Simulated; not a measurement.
# CH₃AlF₂Si: single points with varied inputs, part 2 of 2

Gaussian basis; the settings change from run to run. Earlier steps stand in the parts before.

### 7 CAM-B3LYP/aug-pcseg-2

Options: multiplicity 3, density fitting with def2-universal-jkfit, D4 dispersion, high accuracy.

The input, in.yaml:

```yaml
crystal:
  periodic: [false, false, false]
  atoms:
    - {symbol: F, position_ang: [-0.490881, 2.127448, 0.293131]}
    - {symbol: C, position_ang: [-0.111213, 0.817041, 0.351079]}
    - {symbol: Al, position_ang: [1.447433, -0.352639, 0.382256]}
    - {symbol: Si, position_ang: [-0.695078, -0.704959, -0.593816]}
    - {symbol: F, position_ang: [-0.612287, -0.573746, -2.196565]}
    - {symbol: H, position_ang: [-0.407758, 0.374397, 1.353066]}
    - {symbol: H, position_ang: [2.997900, -0.444272, 0.690200]}
    - {symbol: H, position_ang: [-2.036015, -1.300472, -0.335254]}
basis:
  gaussian: {orbitals: aug-pcseg-2, fitting: {mean_field: def2-universal-jkfit}}
magnetization: {spin_polarized: true, initial_magnetization: 2}
hamiltonian: {xc: {name: CAM-B3LYP}, dispersion: d4}
accuracy: high
output: {forces: true}
```

The run is started by

```console
$ dft run in.yaml --threads 2 --pin off --events-out ev --progress --plain --max-ram 4352MiB
```

Log, cut to the lines that bear on the results:

```text
Functional definition: CAM-B3LYP
  name "CAM-B3LYP"
  cite "Yanai, Tew & Handy, Chem. Phys. Lett. 393, 51 (2004) doi:10.1016/j.cplett.2004.06.011"
  cite "Iikura, Tsuneda, Yanai & Hirao, J. Chem. Phys. 115, 3540 (2001) doi:10.1063/1.1383587"
  cite "Becke, Phys. Rev. A 38, 3098 (1988) doi:10.1103/PhysRevA.38.3098"
  cite "Lee, Yang & Parr, Phys. Rev. B 37, 785 (1988) doi:10.1103/PhysRevB.37.785"
  cite "Vosko, Wilk & Nusair, Can. J. Phys. 58, 1200 (1980) doi:10.1139/p80-159"
[...]
  # Exact exchange under (alpha + beta erf(omega r))/r, Becke's under what is left of 1/r.
[...]
539 factors; integrals over basis functions are off by at most 1.3e0 eV
539 factors; integrals over basis functions are off by at most 1.8e-2 eV
[...]
mean field -20992.64880775 eV, -771.4656143563 hartree, gradient 9.8e-8 eV, S^2 2.005574; 4 other end points of the search recorded, 0 dependent functions left out
[...]
reference -20992.64883282 eV, -771.4656152777 hartree; 28, 26 occupied and 279, 281 virtual orbitals, 539 factors
Total energy: -20992.79634553 eV, -771.4710362700 hartree
Atom 0 at    -0.490881     2.127448     0.293131 Å, force     0.515092    -0.010511    -0.855559 eV/Å
Atom 1 at    -0.111213     0.817041     0.351079 Å, force    -1.714728    -2.331527     2.198372 eV/Å
Atom 2 at     1.447433    -0.352639     0.382256 Å, force     2.292450     0.216368     0.580055 eV/Å
Atom 3 at    -0.695078    -0.704959    -0.593816 Å, force    -0.735850     1.477505    -1.590091 eV/Å
Atom 4 at    -0.612287    -0.573746    -2.196565 Å, force    -0.352217    -0.088773     0.370835 eV/Å
Atom 5 at    -0.407758     0.374397     1.353066 Å, force    -0.114961     1.365768    -0.587921 eV/Å
Atom 6 at     2.997900    -0.444272     0.690200 Å, force    -0.342305    -0.238505    -0.253510 eV/Å
Atom 7 at    -2.036015    -1.300472    -0.335254 Å, force     0.452519    -0.390324     0.137817 eV/Å
Dipole moment:    -0.220668    -0.375293     0.210487 e Å
```

Wall time 2 min (2 threads of Arm Neoverse N1, shared host); peak memory 1.1 GiB.

Largest force 3.634 eV/Å, dipole 2.32 D, ⟨S²⟩ 2.006.

### 8 PBE0/def2-SVPD

This run has atoms shaken by 0.15 Å, D3(BJ) dispersion, relativity set to scalar, high accuracy.

The input, in.yaml:

```yaml
crystal:
  periodic: [false, false, false]
  atoms:
    - {symbol: F, position_ang: [-0.408338, 2.225971, 0.447407]}
    - {symbol: C, position_ang: [-0.270462, 0.834733, 0.507710]}
    - {symbol: Al, position_ang: [1.511964, -0.308063, 0.496499]}
    - {symbol: Si, position_ang: [-0.883400, -0.640523, -0.266886]}
    - {symbol: F, position_ang: [-0.646574, -0.772811, -2.402787]}
    - {symbol: H, position_ang: [-0.553355, 0.482632, 1.148846]}
    - {symbol: H, position_ang: [3.298623, -0.441806, 0.362903]}
    - {symbol: H, position_ang: [-2.355552, -1.503004, -0.325462]}
basis:
  gaussian: {orbitals: def2-SVPD}
hamiltonian: {xc: {name: PBE0}, dispersion: d3bj, pseudopotentials: {relativity: scalar}}
accuracy: high
```

Launched as before.

Log:

```text
Functional definition: PBE0
  name "PBE0"
  cite "Adamo & Barone, J. Chem. Phys. 110, 6158 (1999) doi:10.1063/1.478522"
  cite "Perdew, Burke & Ernzerhof, Phys. Rev. Lett. 77, 3865 (1996) doi:10.1103/PhysRevLett.77.3865"
  parent pbe
  parameter a = 0.25
  parameter kappa = 0.804
  parameter beta = 0.06672455060314922
  exchange = (1 - a)*pbe_x(kappa = kappa, mu = beta*pi^2/3) + a*exact_x
  correlation = pbe_c(beta = beta)
2685 factors; integrals over basis functions are off by at most 3.5e-9 eV
mean field evaluation 1: about -20987.0863 eV, gradient 6.0e1 eV
mean field evaluation 2: about -20882.6746 eV, gradient 2.2e2 eV
mean field evaluation 4: about -20994.4475 eV, gradient 2.1e1 eV
mean field evaluation 8: about -20995.2834 eV, gradient 4.3e-1 eV
mean field evaluation 16: about -20995.4274 eV, gradient 3.1e-4 eV
mean field -20995.42735575 eV, -771.5677241122 hartree, gradient 4.3e-8 eV, S^2 0.000000; 0 other end points of the search recorded, 0 dependent functions left out
reference -20995.42735962 eV, -771.5677242543 hartree; 27, 27 occupied and 111, 111 virtual orbitals, 2685 factors
Total energy: -20995.56492620 eV, -771.5727797327 hartree
Relativity: scalar
```

It took 16 s on 2 threads of Arm Neoverse N1, shared host; peak memory 0.62 GiB.

### 9 r2SCANh/def2-TZVPD

Options: multiplicity 3, atoms shaken by 0.15 Å, D3(BJ) dispersion, relativity set to none.

The input, in.yaml:

```yaml
crystal:
  periodic: [false, false, false]
  atoms:
    - {symbol: F, position_ang: [-0.127829, 2.087408, 0.038685]}
    - {symbol: C, position_ang: [-0.081300, 0.433409, 0.429685]}
    - {symbol: Al, position_ang: [1.396855, -0.468412, 0.367445]}
    - {symbol: Si, position_ang: [-0.662646, -0.381066, -0.606412]}
    - {symbol: F, position_ang: [-0.377369, -0.355979, -2.334676]}
    - {symbol: H, position_ang: [-0.569827, 0.435730, 1.250327]}
    - {symbol: H, position_ang: [3.125209, -0.534441, 0.848463]}
    - {symbol: H, position_ang: [-2.105422, -1.117169, -0.490569]}
basis:
  gaussian: {orbitals: def2-TZVPD}
magnetization: {spin_polarized: true, initial_magnetization: 2}
hamiltonian: {xc: {name: r2SCANh}, dispersion: d3bj, pseudopotentials: {relativity: none}}
```

Launched as before.

Log, cut to the lines that bear on the results:

```text
Warning: the engine holds no damping parameters fitted to this dispersion correction and functional, so the run takes those fitted to r2scanh beside the three-body term, which d3bj leaves out (hamiltonian.dispersion, under Limitations)
Functional definition: r2SCANh
  name "r2SCANh"
  cite "Bursch, Neugebauer, Ehlert & Grimme, J. Chem. Phys. 156, 134105 (2022) doi:10.1063/5.0086040"
  cite "Furness, Kaplan, Ning, Perdew & Sun, J. Phys. Chem. Lett. 11, 8208 (2020) doi:10.1021/acs.jpclett.0c02405"
  cite "Furness, Kaplan, Ning, Perdew & Sun, J. Phys. Chem. Lett. 11, 9248 (2020) doi:10.1021/acs.jpclett.0c03077"
  parent r2scan
[...]
1260 factors; their error is unknown
[...]
mean field -20985.51004374 eV, -771.2032696179 hartree, gradient 3.8e-5 eV, S^2 2.009957; 0 other end points of the search recorded, 0 dependent functions left out
reference -20985.51006888 eV, -771.2032705417 hartree; 28, 26 occupied and 202, 204 virtual orbitals, 1260 factors
Total energy: -20985.55674099 eV, -771.2049857101 hartree
```

It took 37 s on 2 threads of Arm Neoverse N1, shared host; peak memory 0.84 GiB.

⟨S²⟩ 2.010.

### 10 B2PLYP/6-31++G**

This run has relativity set to scalar.

The input, in.yaml:

```yaml
crystal:
  periodic: [false, false, false]
  atoms:
    - {symbol: F, position_ang: [-0.490881, 2.127448, 0.293131]}
    - {symbol: C, position_ang: [-0.111213, 0.817041, 0.351079]}
    - {symbol: Al, position_ang: [1.447433, -0.352639, 0.382256]}
    - {symbol: Si, position_ang: [-0.695078, -0.704959, -0.593816]}
    - {symbol: F, position_ang: [-0.612287, -0.573746, -2.196565]}
    - {symbol: H, position_ang: [-0.407758, 0.374397, 1.353066]}
    - {symbol: H, position_ang: [2.997900, -0.444272, 0.690200]}
    - {symbol: H, position_ang: [-2.036015, -1.300472, -0.335254]}
basis:
  gaussian: {orbitals: "6-31++G**"}
hamiltonian: {xc: {name: B2PLYP}, pseudopotentials: {relativity: scalar}}
output: {forces: true}
```

The command is unchanged.

Log, cut to the lines that bear on the results:

```text
Functional definition: B2PLYP
  name "B2PLYP"
  cite "Grimme, J. Chem. Phys. 124, 034108 (2006) doi:10.1063/1.2148954"
  cite "Becke, Phys. Rev. A 38, 3098 (1988) doi:10.1103/PhysRevA.38.3098"
  cite "Lee, Yang & Parr, Phys. Rev. B 37, 785 (1988) doi:10.1103/PhysRevB.37.785"
[...]
1018 factors; integrals over basis functions are off by at most 1.2e-3 eV
[...]
mean field -21005.41655634 eV, -771.9348204626 hartree, gradient 6.5e-6 eV, S^2 0.000000; 0 other end points of the search recorded, 0 dependent functions left out
13 core orbitals not correlated: weight in the atoms' cores, before any rotation towards them, 1.000 or more for the frozen orbitals, at most 0.000 for the correlated occupied ones
reference -21005.41677164 eV, -771.9348283750 hartree; 14, 14 occupied and 94, 94 virtual orbitals, 1018 factors
second order -21.43807336 eV of doubles, -0.00000000 eV of singles
[...]
Total energy: -21011.20505145 eV, -772.1475437345 hartree
Relativity: scalar
Atom 0 at    -0.490881     2.127448     0.293131 Å, force    -0.230618     0.837442    -0.064695 eV/Å
Atom 1 at    -0.111213     0.817041     0.351079 Å, force     0.138612    -0.737077     0.296704 eV/Å
Atom 2 at     1.447433    -0.352639     0.382256 Å, force     0.383658    -0.041788     0.042359 eV/Å
Atom 3 at    -0.695078    -0.704959    -0.593816 Å, force    -0.368078    -0.304162     0.794378 eV/Å
Atom 4 at    -0.612287    -0.573746    -2.196565 Å, force     0.064430     0.080569    -1.019169 eV/Å
Atom 5 at    -0.407758     0.374397     1.353066 Å, force    -0.019586     0.124452    -0.024512 eV/Å
Atom 6 at     2.997900    -0.444272     0.690200 Å, force    -0.090947    -0.011041    -0.023552 eV/Å
Atom 7 at    -2.036015    -1.300472    -0.335254 Å, force     0.122528     0.051605    -0.001515 eV/Å
Dipole moment:     0.297498    -0.375885     0.396934 e Å
```

Run time: 16 s. Hardware: 2 threads of Arm Neoverse N1, shared host.

Largest force 1.024 eV/Å, dipole 2.99 D.

### 11 The runs in one table

```csv
level,charge,multiplicity,geometry,functions,energy (eV),time
SPW92/6-31G,0,1,relaxed,59,-20884.292,0.7 s
B2GP-PLYP/def2-SVPD,0,1,"relaxed, point charge",138,-20969.159,22 s
CAM-B3LYP/cc-pVTZ-DK,0,1,scaled,200,-21026.922,12 s
r2SCAN50/def2-mTZVPP,0,1,relaxed,131,-20989.967,11 s
CAM-B3LYP/x2c-TZVPPall,-1,2,relaxed,219,-21029.419,24 s
CAM-B3LYP/aug-pcseg-2,0,3,relaxed,307,-20992.796,2 min
PBE0/def2-SVPD,0,1,shaken,138,-20995.565,16 s
r2SCANh/def2-TZVPD,0,3,shaken,230,-20985.557,37 s
B2PLYP/6-31++G**,0,1,relaxed,121,-21011.205,16 s
```

### 12 What came out

What follows sums up all 2 parts.

| quantity | value |
| --- | --- |
| runs | 9 |
| quickest | SPW92/6-31G, 0.7 s |
| slowest | CAM-B3LYP/aug-pcseg-2, 2 min |
| spread of total energies, same state and geometry | 126.9 eV |
| dipole, same state and geometry | 2.99 to 3.02 D |

What this shows: Run time spans a factor of 169, from SPW92/6-31G to CAM-B3LYP/aug-pcseg-2. The jobs differ in tasks and options as well as level. The totals spread over 127 eV; they can't be compared across methods or bases. Some of these runs are scalar-relativistic and others not, which shifts the totals of all-electron atoms past neon by eV; core potentials, where a basis has them, take the core out of the total altogether. At the PBE0-D4/def2-TZVP geometry and in the same state, runs without warnings or point charges leave forces up to 1.02 eV/Å (B2PLYP/6-31++G**), against 6.7 eV/Å where the atoms were moved.
